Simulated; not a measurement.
**N₂ on a SrCl₂(111) slab cut from the Fm-3m phase: a probe moved over the surface at fixed height**

A grid of calculations on N₂ on a SrCl₂(111) slab cut from the Fm-3m phase (6 atoms of substrate and one adsorbate in a 1 × 1 cell), to see where the energy is lowest and how it rises around there.

Method: DFT PBE+D3(BJ), scalar-relativistic, plane waves, PAW.

7 further runs of the same task are left out: 7 set aside as unsound or not needed.

### Step 1. Starting point

It takes space group Fm-3m (No. 225, cubic). The conventional cell has a = 6.957 Å, b = 6.957 Å, c = 6.957 Å, α = 90.00°, β = 90.00°, γ = 90.00°. Sr (site symmetry m-3m) is surrounded by 8 Cl at 3.01 Å. Cl (site symmetry -43m) is surrounded by 4 Sr at 3.01 Å.

Structure file:

```
CELL_PARAMETERS angstrom
0.00000 3.47862 3.47862
3.47862 0.00000 3.47862
3.47862 3.47862 0.00000
ATOMIC_POSITIONS crystal
Sr 0.00000 0.00000 0.00000
Cl 0.25000 0.25000 0.25000
Cl 0.75000 0.75000 0.75000
```

This cell was relaxed beforehand with the same method: volume 28.06 Å³/atom, gap on the mesh 5.38 eV.

### Step 2. The grid

Atoms count from 1 in the order of the input.

N2 is moved over the surface cell at a fixed height above a rigid substrate; the origin of the map has the adsorbate above Cl6; the height is held at 3.40 Å.

- position of N7 along the first surface vector, from above Cl6: 9 values from 0.000 to 0.889, periodic
- position of N7 along the second surface vector, from above Cl6: 9 values from 0.000 to 0.889, periodic

Nothing else is relaxed. Points are written as (first, second).

The two vectors of the plane (Å): (4.920, 0.000, 0.000); (-2.460, 4.260, 0.000).

Of the runs on the grid, 8 are shown in the steps below; the others differ only in the two coordinates.

### Step 3. Point (2/9, 4/9) of the map's two axes

The cell repeats along c, and a dipole correction in the vacuum removes the field between the copies.

File input.yaml:

```yaml
crystal:
  lattice:
    - [4.9195063098, 0.0, 0.0]
    - [-2.4597531549, 4.2604174384, 0.0]
    - [0.0, 0.0, 24.6067520264]
  atoms:
    - { symbol: Cl, position: [0.0, 0.0, 0.1625570086] }
    - { symbol: Sr, position: [0.6666666667, 0.3333333333, 0.20336654] }
    - { symbol: Cl, position: [0.3333333333, 0.6666666667, 0.2441760714] }
    - { symbol: Cl, position: [0.6666666667, 0.3333333333, 0.3245665311] }
    - { symbol: Sr, position: [0.3333333333, 0.6666666667, 0.3654342782] }
    - { symbol: Cl, position: [0.0, 0.0, 0.4107308439] }
    - { symbol: "N", position: [0.2222222222, 0.4444444444, 0.5489043012] }
    - { symbol: "N", position: [0.2222222222, 0.4444444444, 0.5936074786] }
basis:
  ecutwfc: 420
kpoints:
  mp_grid: { grid: [6, 6, 1] }
hamiltonian:
  xc: pbe
  dispersion: d3bj
scf:
  occupations: { method: gaussian, width: 0.05 }
output:
  forces: true
  eigenvalues: true
  write_density: true
  write_potential: true
  elf: true
  volumetric_format: npy
efield:
  axis: 3
  dipole_correction: true
  ramp_width: 0.04
```

The run is started by

```
> dft run input.yaml --threads 1 --pin off --max-ram 3072MiB --backend cpu --events-out ev --progress --plain --runs-dir out
```

Standard output:

```text
Warning: RAYON_NUM_THREADS=1 ignored (pool sized by the plan → 1); use --threads N
Engine: dft, aarch64-unknown-linux-gnu
Pseudopotentials: kind: paw
Pseudopotential: Cl, paw, valence charge 7, recommended cutoff 420 eV (normal), Cl.paw
Pseudopotential: Sr, paw, valence charge 10, recommended cutoff 420 eV (normal), Sr.paw
Pseudopotential: N, paw, valence charge 5, recommended cutoff 420 eV (normal), N.paw
Functional definition: PBE
  parameter kappa = 0.804
  parameter beta = 0.06672455060314922
  exchange = pbe_x(kappa = kappa, mu = beta*pi^2/3)
  correlation = pbe_c(beta = beta)
Crystal: 8 atoms, lattice volume = 515.737 Å³
Basis set: ecut = 420 eV, 10121 PW (Γ), exchange–correlation on 72×72×360 points (8 copies of the dense FFT grid, shifted against one another)
Bands: 37, of which v1, the nominal top of the filled ones, is band 29 counted from 1 (28 counted from 0)
Symmetry: 2 space group operations
Space group: Cm (ITA 8), of the structure as read, at distance tolerance 8.0e-5 Å
k-points: 13 of 36 (time reversal used)
Non-local potential: Cl, projectors of the file, l = 0: 2, l = 1: 2, l = 2: 2
Non-local potential: Sr, projectors of the file, l = 0: 3, l = 1: 2, l = 2: 2
Non-local potential: N, projectors of the file, l = 0: 2, l = 1: 2, l = 2: 1
PAW form: soft (Blöchl's): semilocal exchange-correlation on the pseudo side does not see the compensation charge
PAW one-centre angular grid: Cl, 110 points (default); XC on 64 Gauss nodes
PAW one-centre angular grid: Sr, 110 points (default); XC on 64 Gauss nodes
PAW one-centre angular grid: N, 110 points (default); XC on 64 Gauss nodes
Initial density: superposition of atomic densities (neutral atoms: chi_scale 0, normalization atom), corrected by the library's trained network
Initial wavefunctions: pseudopotential atomic-orbital guess
Functional: x = pbe(κ = 0.804, μ = 0.2195149727645171), c = pbe(β = 0.06672455060314922)
SCF iter   1: F=—  HF=-12190.119071 eV  |F-HF|=—  |Δ(HF+E_count)|=         —  Δρ=2.14e-3  dr2=4.78e-2  ethr=1.77e-3  p=-0.159 e·Å  D=-5.57e-2 V/Å  ΔV_dip=1.37 eV  dr2_dipole=8.30e-3  V_vac-E_F(+/−)=5.60/4.23 eV  ⟨swp⟩=15.1  Hψ=3646  notcnv=0
efield: sawtooth ramp at fractional position 0.8581 (placed from the atoms, in the widest stretch of the axis that holds none; the zero of the levels goes with the place), width 0.0400; the density the first Hamiltonian is built on has a dipole p = -0.159 e·Å; the dipole correction subtracts the counter field D = -5.57e-2 V/Å, which shifts the + side's vacuum level by +1.37 eV against the − side's; the planar-averaged density in the ramp window peaks in size at 5.0e-5 e/Å³
preconditioner: auto → Resta (q_TF=auto, 1.896 Å⁻¹)  ε∞=1.8  [insulator: Δε(μ)=5.134 eV  Ē_g=12.860 eV  σ=0.050 eV  W_gap=1.00  n_scr=68 (ndim 8)  ℏωp=11.8 eV  f_vac=0.576  D(μ)=0.00/eV (n_scr^D=0)  ε∞_Penn≈1.8  vacuum switching on, ρ_ref=1.2e-2 e/Å³]
SCF iter   2: F=—  HF=-12190.111025 eV  |F-HF|=—  |Δ(HF+E_count)|=   8.05e-3  Δρ=9.61e-4  dr2=8.84e-3  ethr=8.25e-5  p=-0.085 e·Å  D=-2.97e-2 V/Å  ΔV_dip=0.73 eV  dr2_dipole=6.69e-4  V_vac-E_F(+/−)=5.04/4.31 eV  ⟨swp⟩=3.3  Hψ=1004  notcnv=0  defer=17
SCF iter   3: F=—  HF=-12190.109701 eV  |F-HF|=—  |Δ(HF+E_count)|=   1.32e-3  Δρ=6.01e-4  dr2=2.01e-3  ethr=1.52e-5  p=-0.052 e·Å  D=-1.83e-2 V/Å  ΔV_dip=0.45 eV  dr2_dipole=2.63e-4  V_vac-E_F(+/−)=4.86/4.41 eV  ⟨swp⟩=2.9  Hψ=1034  notcnv=0  defer=20
SCF iter   4: F=—  HF=-12190.109703 eV  |F-HF|=—  |Δ(HF+E_count)|=   2.39e-6  Δρ=5.87e-4  dr2=2.15e-3  ethr=3.47e-6  p=-0.036 e·Å  D=-1.26e-2 V/Å  ΔV_dip=0.31 eV  dr2_dipole=2.96e-5  V_vac-E_F(+/−)=4.80/4.48 eV  ⟨swp⟩=2.1  Hψ=704  notcnv=0  defer=20
SCF iter   5: F=—  HF=-12190.109354 eV  |F-HF|=—  |Δ(HF+E_count)|=   3.49e-4  Δρ=1.78e-4  dr2=2.09e-4  ethr=3.47e-6  p=-0.036 e·Å  D=-1.25e-2 V/Å  ΔV_dip=0.31 eV  dr2_dipole=1.13e-5  V_vac-E_F(+/−)=4.80/4.49 eV  ⟨swp⟩=2.0  Hψ=655  notcnv=0  defer=20
SCF iter   6: F=—  HF=-12190.109320 eV  |F-HF|=—  |Δ(HF+E_count)|=   3.47e-5  Δρ=4.71e-5  dr2=1.38e-5  ethr=3.60e-7  p=-0.037 e·Å  D=-1.28e-2 V/Å  ΔV_dip=0.32 eV  dr2_dipole=5.20e-7  V_vac-E_F(+/−)=4.81/4.49 eV  ⟨swp⟩=2.0  Hψ=655  notcnv=0  defer=20
SCF iter   7: F=—  HF=-12190.109206 eV  |F-HF|=—  |Δ(HF+E_count)|=   1.14e-4  Δρ=7.22e-6  dr2=2.75e-7  ethr=2.39e-8  p=-0.037 e·Å  D=-1.29e-2 V/Å  ΔV_dip=0.32 eV  dr2_dipole=1.53e-8  V_vac-E_F(+/−)=4.81/4.49 eV  ⟨swp⟩=2.0  Hψ=679  notcnv=0  defer=20
SCF iter   8: F=-12190.109206 eV  HF=-12190.109206 eV  |F-HF|=2.40e-9  |Δ(HF+E_count)|=   4.81e-8  Δρ=1.31e-6  dr2=7.63e-9  ethr=1.72e-10  p=-0.037 e·Å  D=-1.29e-2 V/Å  ΔV_dip=0.32 eV  dr2_dipole=5.51e-10  V_vac-E_F(+/−)=4.81/4.49 eV  ⟨swp⟩=24.8  Hψ=4606  notcnv=0
SCF 1 converged in 8 iterations: F = -12190.109206 eV  dr2 = 7.63e-9
WARN: The output density's exchange-correlation potential varies sharply where the density is thin. Do not read a vacuum level from v_tot or v_xc, or from such a field of the output density. On a cell that repeats whose density bears no net charge and no dipole along the vacuum's axis use v_es (v_loc + v_h of the components); under efield.dipole_correction with no amplitude use v_es + v_field, which holds any external_charges[].barrier, or the levels of the report's work_function block, which leave it out; under a non-zero efield.amplitude the vacuum is tilted and has no level; on a cell that repeats and bears such a dipole with no correction it is tilted too, and efield.dipole_correction with no amplitude gives each side of its ramp a level where efield: is served; in a cell that repeats whose density bears a net charge (total_charge, or a fill off its count) it is curved and has none; of a slab under crystal.periodic whose density bears no net charge use v_es, which has a level on each side, short of where the two are joined; of another it falls or rises all the way out and has none; of a slab beside external_charges read slab_vacuum_level instead, which it has where they leave it neutral. The grid or the basis barely resolves most such structure, and the values can differ between equally converged runs; as a rule a tighter scf.convergence.dr2_threshold does not remove it. Where the density itself ripples (under the LDA too) a higher basis.ecutwfc lessens it. The files hold the spikes' plane waves up to the density's cutoff. Files: v_tot_of_output_density and the like, and their columns of v_z.tsv (output.write_potential); v_xc_of_output_density and the like, and their columns of v_comp_z.tsv (output.write_potential_components). Measured: with its Gaussian average of σ = 0.25 Å subtracted twice, the exchange-correlation potential is over 0.1 eV at 4050 of the grid points where the equally averaged density (valence and model cores) is under 1e-3 e/Å³, and 1.82 eV at the most among them, at an averaged density of 4.3e-4 e/Å³. The input density's (outcome.potential() and, of a run that writes arrays, v_tot and v_xc) is over 0.1 eV, so measured, at 4045 points of its own thin density, 1.81 eV at the most. See output.write_potential in the manual, Limitations
SCF converged after 8 iterations
Free energy (F): -12190.109206 eV
Harris-Foulkes:  -12190.109206 eV  (|F-HF|=2.40e-9)
Internal energy: -12190.109206 eV  (E = F + TS)
E sigma→0 (E₀):  -12190.109206 eV
Fermi energy:    -0.912517 eV
Dipole field:    D = -0.012893 V/Å  (p = -0.036747 e·Å, saw-weighted, corrected)
Work function:   Φ+ = 4.8080 eV   Φ− = 4.4907 eV
Levels:          The Fermi level and band energies are counted from a zero that moves with the ramp; work functions are not
--- Per-component energies (eV) ---
  E_band       = -709.763861
  E_kinetic    = 1384.737829
  E_local      = -21111.711845  (includes V_loc(G=0)·N_el)
  E_nonlocal   = 613.380123
  E_hartree    = 9735.949242
  E_xc         = -891.829499
  E_vxc        = -959.660539  (∫ρ·V_xc dr)
  E_paw        = -8281.339497  (= ΣΔE_a)
  E_vpaw       = -107.606088  (= ΣTr[D̂ρ^β])
  E_aug_tail   = 0.000535  (compensation charges beyond the density's cutoff)
  E_efield     = 0.000237  (sawtooth field / dipole correction)
  E_vefield    = -0.803451  (∫n·V_field dr)
  E_ewald      = 6361.736206
  E_disp       = -1.032539  (pairwise vdW)
  E_smearing   = -0.000000  (= −TS)
  E_closure    = -0.000000  (closes the sum)
  Σ components = -12190.109206   (vs F -12190.109206, Δ=0.00e0)
--- Forces (eV/Å), atoms counted from 1 ---
  atom   1  Cl     0.00000000    -0.00000586    -0.22502396
  atom   2  Sr     0.00000000    -0.00002575     0.19266753
  atom   3  Cl     0.00000000    -0.00009602     0.03026625
  atom   4  Cl     0.00000000    -0.00124570    -0.00287948
  atom   5  Sr     0.00000000    -0.00434703     0.02717602
  atom   6  Cl     0.00000000    -0.01543715     0.01737530
  atom   7  N      0.00000000     0.03906045    -0.34412768
  atom   8  N      0.00000000    -0.01790143     0.30453492
  max |Σ_I F_I| component: 1.11e-5 eV/Å
--- Band table (eV; the first three rows and the last of 13) ---
  k-point 0: bands = ["-36.2908", "-36.2578", "-24.5251", "-18.4963", "-18.3310", "-18.2577", "-18.2577", "-18.2188", "-18.2184", "-16.3534", "-16.0926", "-15.6278", "-15.4760", "-9.8462", "-7.9052", "-7.9034", "-6.6229", "-5.2085", "-5.2081", "-5.1314", "-4.7821", "-4.7811", "-4.5203", "-3.8945", "-3.8937", "-3.8893", "-3.6387", "-3.6262", "-3.6232", "1.7898", "1.7992", "1.8542", "2.4704", "2.9609", "2.9623", "3.1951", "3.3097"]
  k-point 1: bands = ["-36.2903", "-36.2572", "-24.5246", "-18.4860", "-18.3516", "-18.2982", "-18.2681", "-18.2620", "-18.2223", "-16.2553", "-16.0227", "-15.6600", "-15.4923", "-9.8428", "-7.9212", "-7.9092", "-6.6104", "-5.2508", "-5.1795", "-5.1435", "-4.7415", "-4.6937", "-4.6165", "-4.0282", "-3.9591", "-3.8174", "-3.6467", "-3.6288", "-3.5293", "1.7192", "1.7873", "2.2150", "2.6648", "3.0380", "3.1320", "3.1321", "3.4332"]
  k-point 2: bands = ["-36.2892", "-36.2562", "-24.5238", "-18.4978", "-18.4315", "-18.3431", "-18.3020", "-18.2704", "-18.2299", "-16.1019", "-15.9525", "-15.6714", "-15.4876", "-9.8358", "-7.9564", "-7.9174", "-6.5868", "-5.5211", "-5.1420", "-5.1173", "-4.7855", "-4.5954", "-4.5000", "-4.0717", "-4.0643", "-3.7262", "-3.7156", "-3.6161", "-3.3861", "1.5956", "1.7635", "2.6208", "2.9385", "3.1214", "3.2545", "3.4670", "3.8479"]
  k-point 12: bands = ["-36.2886", "-36.2557", "-24.5234", "-18.4963", "-18.4492", "-18.3492", "-18.3199", "-18.2898", "-18.2628", "-16.0317", "-15.9479", "-15.6513", "-15.4698", "-9.8323", "-7.9661", "-7.9290", "-6.5751", "-5.5751", "-5.2594", "-5.1751", "-4.8457", "-4.5584", "-4.3845", "-4.0174", "-3.9772", "-3.8446", "-3.6678", "-3.5291", "-3.3894", "1.5656", "1.7152", "2.7744", "3.0956", "3.1761", "3.4273", "3.5639", "3.8821"]
```

It took 27 s on 1 thread of Arm Neoverse V2, shared host; peak memory 0.62 GiB.

This gives gap on the mesh 4.89 eV; ionisation potential 7.25 eV (top face), 6.94 eV (bottom face); electron affinity 2.36 eV (top face), 2.05 eV (bottom face); dipole along +c -0.037 e·Å per cell.

Plane-averaged electrostatic potential energy of an electron across the slab, counted from the valence-band top:

(z (Å), V (eV)): (0.00, 6.94), (0.55, 6.94), (0.82, 6.93), (1.37, 6.93), (1.64, 6.92), (2.19, 6.85), (2.46, 6.74), (3.01, 5.90), (3.28, 4.41), (3.83, -0.36), (4.10, -1.79), (4.65, -5.41), (4.92, -7.13), (5.47, -4.48), (5.74, -2.48), (6.29, 0.58), (6.56, 3.03), (7.11, 5.19), (7.66, 1.00), (7.93, -0.95), (8.48, -4.01), (8.75, -6.19), (9.30, -5.12), (9.57, -2.67), (10.12, -0.67), (10.39, 0.96), (10.94, 5.58), (11.21, 6.58), (11.76, 7.14), (12.03, 7.19), (12.58, 6.93), (12.85, 6.26), (13.40, 2.78), (13.94, 3.90), (14.22, 3.73), (14.76, 2.97), (15.04, 4.81), (15.58, 6.96), (15.86, 7.15), (16.40, 7.24), (16.68, 7.25), (17.22, 7.25), (17.50, 7.25), (18.04, 7.25), (18.32, 7.25), (18.87, 7.25), (19.14, 7.25), (19.69, 7.25), (19.96, 7.25), (20.51, 7.25)

The maps below are laid out on this run's own conventional cell (a, b, c = 8.521, 4.920, 24.607 Å).

Density in a lattice plane of the grid's cell (edges 8.52 and 24.61 Å, at 0.000 of the third edge), which holds Cl and Sr and N.

Ten even steps from ' ' (0.00 e/Å³) to '@' (3.37 e/Å³):
```
                
                
                
                
                
                
                
  ..@@          
  ..@@          
                
..              
::....::      ..
    --##  --..  
          ==::  
    --==        
::        ##++  
--..          ..
                
                
                
```
Columns run along the first of these edges and rows up along the second, over one cell in 8 and 20 even steps from the bottom left corner. Atoms in the plane (fractional): Cl at (0.00, 0.16), Sr at (0.67, 0.20), Cl at (0.33, 0.24), Cl at (0.67, 0.32), Sr at (0.33, 0.37), Cl at (0.00, 0.41), N at (0.22, 0.55), N at (0.22, 0.59).

ELF in the same plane.

Ten even steps from ' ' (0.00) to '@' (0.89):
```
                
                
                
                
                
                
  ##@@--        
  %%**==        
  ##--==        
  ..@@..        
@@##          ##
++@@**@@      %%
**  @@%%..@@@@  
    ::--..@@@@..
  ..@@##==::    
@@--**%%  ++@@==
**%%      --  @@
**--          ==
                
                
```
Columns run along the first of these edges and rows up along the second, over one cell in 8 and 20 even steps from the bottom left corner. Atoms in the plane (fractional): Cl at (0.00, 0.16), Sr at (0.67, 0.20), Cl at (0.33, 0.24), Cl at (0.67, 0.32), Sr at (0.33, 0.37), Cl at (0.00, 0.41), N at (0.22, 0.55), N at (0.22, 0.59).

Both are smooth fields of the valence electrons: close to the nuclei they are not physical.

Maxima of ELF outside the ion cores: 0.97 beside N, off the lines to its neighbours, 0.8 Å from N; 0.89 in the shell around Cl, 0.8 Å from Cl; 0.85 on the N–N line, 0.5 Å from N.

### Step 4. The run at (2/9, 6/9) of the map's two axes

input.yaml, as its differences from that of step 3:

```diff
@@ -12,4 +12,4 @@
     - { symbol: Cl, position: [0.0, 0.0, 0.4107308439] }
-    - { symbol: "N", position: [0.2222222222, 0.4444444444, 0.5489043012] }
-    - { symbol: "N", position: [0.2222222222, 0.4444444444, 0.5936074786] }
+    - { symbol: "N", position: [0.2222222222, 0.6666666667, 0.5489043012] }
+    - { symbol: "N", position: [0.2222222222, 0.6666666667, 0.5936074786] }
 basis:
@@ -26,6 +26,2 @@
   eigenvalues: true
-  write_density: true
-  write_potential: true
-  elf: true
-  volumetric_format: npy
 efield:
```

The run is started by

```
> dft run input.yaml --threads 1 --pin off --max-ram 3072MiB --backend cpu --events-out ev --progress --plain --runs-dir out
```

Standard output, shortened:

```text
[...]
SCF converged after 8 iterations
Free energy (F): -12190.116199 eV
[...]
E sigma→0 (E₀):  -12190.116199 eV
Fermi energy:    -0.921404 eV
Dipole field:    D = -0.012413 V/Å  (p = -0.035378 e·Å, saw-weighted, corrected)
Work function:   Φ+ = 4.8077 eV   Φ− = 4.5022 eV
Levels:          The Fermi level and band energies are counted from a zero that moves with the ramp; work functions are not
[...]
  atom   2  Sr    -0.00001577     0.00000019     0.19258037
  atom   3  Cl    -0.00004803     0.00000706     0.03004493
  atom   4  Cl    -0.00054647     0.00012530    -0.00293734
  atom   5  Sr    -0.00382235    -0.00036324     0.03467682
  atom   6  Cl    -0.00516535     0.00238742     0.02684017
  atom   7  N      0.01838314    -0.00393466    -0.34943242
  atom   8  N     -0.00878181     0.00177689     0.29323021
[...]
--- Band table (eV; the first three rows and the last of 20) ---
[...]
```

Wall time 37 s (1 thread of Arm Neoverse V2, shared host); peak memory 0.69 GiB.

From the log: gap on the mesh 4.88 eV; ionisation potential 7.25 eV (top face), 6.94 eV (bottom face); electron affinity 2.37 eV (top face), 2.06 eV (bottom face); dipole along +c -0.035 e·Å per cell.

(Part 1 of 4 ends here.)
